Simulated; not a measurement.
# CH₆AlBO: inputs that go wrong

Aim: try 3 inputs for CH₆AlBO as typed, read how each ends, and find what has to change.

The runs use an electronic-structure code, Gaussian basis; the settings change from run to run.

### 1 The molecule

The structure was relaxed beforehand with PBE0-D4 in a triple-zeta def2 set.

SMILES `OC[BH][AlH2]`, 10 atoms, charge 0, spin multiplicity 1.

Atoms are counted from 1 here; the program's logs count them from 0.

Bond lengths: O1–C2 1.414 Å, O1–H5 0.960 Å, C2–B3 1.553 Å, C2–H6 1.107 Å, C2–H7 1.107 Å, B3–Al4 2.126 Å, B3–H8 1.203 Å, Al4–H9 1.595 Å, Al4–H10 1.595 Å. Angles: C2–O1–H5 108.9°, O1–C2–B3 114.4°, O1–C2–H6 111.6°, O1–C2–H7 111.6°, B3–C2–H6 107.4°, B3–C2–H7 107.2°, H6–C2–H7 104.0°, C2–B3–Al4 125.0°, C2–B3–H8 116.7°, Al4–B3–H8 118.3°, B3–Al4–H9 121.3°, B3–Al4–H10 121.3°, H9–Al4–H10 117.3°.

### 2 Try 1

Contents of in.yaml:

```yaml
crystal:
  periodic: [false, false, false]
  atoms:
    - {symbol: O, position_ang: [-1.246698, -1.098788, -1.645692]}
    - {symbol: C, position_ang: [-0.228620, -0.342441, -1.019907]}
    - {symbol: B, position_ang: [-0.406588, -0.169382, 0.512715]}
    - {symbol: Al, position_ang: [0.924577, 0.897603, 1.781417]}
    - {symbol: H, position_ang: [-1.058065, -1.155540, -2.585743]}
    - {symbol: D, position_ang: [0.771010, -0.786112, -1.189267]}
    - {symbol: H, position_ang: [-0.148420, 0.671955, -1.455882]}
    - {symbol: H, position_ang: [-1.376582, -0.682510, 1.006551]}
    - {symbol: H, position_ang: [2.136213, 0.164782, 2.514830]}
    - {symbol: H, position_ang: [0.716273, 2.449431, 2.083877]}
basis:
  gaussian: {orbitals: "6-31G*", fitting: {mean_field: cc-pVTZ-jkfit}}
hamiltonian: {xc: {name: rPW86-PBE}, dispersion: d3bjatm}
```

Launch:

```console
$ dft run in.yaml --threads 2 --pin off --events-out ev --progress --plain --max-ram 4352MiB
```

Log:

```text
Error: YAML parse error: error: line 9 column 16: `D` is not an element symbol (H … Og, case-exact)
  --> <input>:9:16
   |
 7 |     - {symbol: Al, position_ang: [0.924577, 0.897603, 1.781417]}
 8 |     - {symbol: H, position_ang: [-1.058065, -1.155540, -2.585743]}
 9 |     - {symbol: D, position_ang: [0.771010, -0.786112, -1.189267]}
   |                ^ `D` is not an element symbol (H … Og, case-exact)
10 |     - {symbol: H, position_ang: [-0.148420, 0.671955, -1.455882]}
11 |     - {symbol: H, position_ang: [-1.376582, -0.682510, 1.006551]}
   |
```

It took 0.05 s on 2 threads of Arm Neoverse V2, shared host.

Diagnosis: Refused before any calculation. An element symbol is wrong. To mend it, correct the symbol.

### 3 Try 2

Contents of in.yaml:

```yaml
crystal:
  periodic: [false, false, false]
  atoms:
    - {symbol: O, position_ang: [-1.246698, -1.098788, -1.645692]}
    - {symbol: C, position_ang: [-0.228620, -0.342441, -1.019907]}
    - {symbol: B, position_ang: [-0.406588, -0.169382, 0.512715]}
    - {symbol: Al, position_ang: [0.924577, 0.897603, 1.781417]}
    - {symbol: H, position_ang: [-1.058065, -1.155540, -2.585743]}
    - {symbol: H, position_ang: [0.771010, -0.786112, -1.189267]}
    - {symbol: H, position_ang: [-0.148420, 0.671955, -1.455882]}
    - {symbol: H, position_ang: [-1.376582, -0.682510, 1.006551]}
    - {symbol: H, position_ang: [2.136213, 0.164782, 2.514830]}
    - {symbol: H, position_ang: [0.716273, 2.449431, 2.083877]}
basis:
  gaussian: {orbitals: cc-pVTZ}
total_charge: -2
magnetization: {spin_polarized: true, initial_magnetization: 0}
hamiltonian: {xc: {name: wB97M-V}}
```

The command is unchanged.

Log:

```text
Functional definition: wB97M-V
  name "wB97M-V"
  cite "Mardirossian & Head-Gordon, J. Chem. Phys. 144, 214110 (2016) doi:10.1063/1.4952647"
  cite "Becke, J. Chem. Phys. 107, 8554 (1997) doi:10.1063/1.475007"
  cite "Vydrov & Van Voorhis, J. Chem. Phys. 133, 244103 (2010) doi:10.1063/1.3521275"
  # Of w^i u^j: cxij and so on, Table III.
  parameter omega = 0.3/bohr
  parameter cx = 0.15
  parameter cx01 = 1.007
  parameter cx10 = 0.259
  parameter css00 = 0.443
  parameter css04 = -1.437
  parameter css10 = -4.535
  parameter css20 = -3.390
  parameter css43 = 4.278
  parameter cos00 = 1.000
  parameter cos10 = 1.358
  parameter cos20 = 2.924
  parameter cos21 = -8.812
  parameter cos60 = -1.390
  parameter cos61 = 9.142
  parameter b = 6.0
  parameter c = 0.01
  gx(w, u) = 1 - cx + cx01*u + cx10*w
  gss(w, u) = css00 + css04*u^4 + css10*w + css20*w^2 + css43*w^4*u^3
  gos(w, u) = cos00 + cos10*w + (cos20 + cos21*u)*w^2 + (cos60 + cos61*u)*w^6
  exchange = spin_sum(e_x_unif_sr(omega)*gx(b97_w, b97_u_x)) + cx*exact_x_sr(omega) + exact_x_lr(omega)
  correlation = spin_sum(e_c_pw_mod_same_spin*gss(b97_w, b97_u_same))
      + integral(e_c_pw_mod_opposite_spin*gos(b97_w_opposite, b97_u_opposite)) + vv10(b, c)
1176 factors; their error is unknown
294 factors; integrals over basis functions are off by at most 1.5e-5 eV
mean field evaluation 1: about -10439.6425 eV, gradient 3.2e1 eV
mean field evaluation 2: about -10428.2113 eV, gradient 4.8e1 eV
mean field evaluation 4: about -10446.6615 eV, gradient 3.8e0 eV
mean field evaluation 8: about -10446.8706 eV, gradient 2.5e-1 eV
mean field evaluation 16: about -10447.0303 eV, gradient 2.3e0 eV
mean field evaluation 32: about -10447.6911 eV, gradient 3.6e-2 eV
mean field -10447.68901505 eV, -383.9454896053 hartree, gradient 1.3e-5 eV, S^2 1.005860; 6 other end points of the search recorded, 0 dependent functions left out
reference -10447.68906883 eV, -383.9454915816 hartree; 20, 20 occupied and 188, 188 virtual orbitals, 1176 factors
Total energy: -10447.68906883 eV, -383.9454915816 hartree
```

Wall time 62 s (2 threads of Arm Neoverse V2, shared host); peak memory 0.84 GiB.

**Diagnosis.** The run converged, but a converged run isn't a right one. The charge is far from anything that the molecule holds. It asks for charge -2; the species has 0. Its energy belongs to another ion. Cure: type the charge that the molecule really has.

### 4 Try 3

Contents of in.yaml:

```yaml
crystal:
  periodic: [false, false, false]
  atoms:
    - {symbol: O, position_ang: [-1.418612, -0.983229, -1.519756]}
    - {symbol: C, position_ang: [-0.350186, -0.326904, -1.119334]}
    - {symbol: B, position_ang: [-0.366092, -0.261187, 0.381707]}
    - {symbol: Al, position_ang: [1.300443, 0.995086, 1.935947]}
    - {symbol: H, position_ang: [-0.994093, -1.357022, -2.406294]}
    - {symbol: H, position_ang: [1.025123, -0.659729, -0.882877]}
    - {symbol: H, position_ang: [-0.152246, 0.666452, -1.403999]}
    - {symbol: H, position_ang: [-1.307564, -0.547495, 0.953105]}
    - {symbol: H, position_ang: [1.981749, 0.174695, 2.161069]}
    - {symbol: H, position_ang: [0.618502, 2.473019, 2.052119]}
basis:
  gaussian: {orbitals: "6-31G*"}
hamiltonian: {xc: {name: HF}}
correlation: {method: mp2, frozen_orbitals: {O: 9}}
```

Launched as before.

Log:

```text
Functional definition: HF
  name "HF"
  cite "Fock, Z. Phys. 61, 126 (1930) doi:10.1007/BF01340294"
  parent pbe
  exchange = exact_x
  correlation = 0
Error: "frozen_orbitals" has no count for C
```

Run time: 0.05 s. Hardware: 2 threads of Arm Neoverse V2, shared host.

Diagnosis: The program refused the input. Frozen orbitals are typed for one element alone, and the program wants a count for each. Its coordinates are also moved off the relaxed structure. Cure: leave frozen_orbitals out, or give every element a count that its core really has.

### 5 Summary

```tsv
try	level	ended	cause	time
1	rPW86-PBE/6-31G*	refused	an element symbol is wrong	0.05 s
2	wB97M-V/cc-pVTZ	converged	the charge is far from anything that the molecule holds	62 s
3	MP2/6-31G*	refused	frozen orbitals are typed for one element alone, and the program wants a count for each	0.05 s
```

In words: 2 refused, 1 converged. A refusal costs next to no computing time. The dangerous case is the input that converges on a wrong geometry, charge, spin, basis or grid: often only a look at the input shows it.
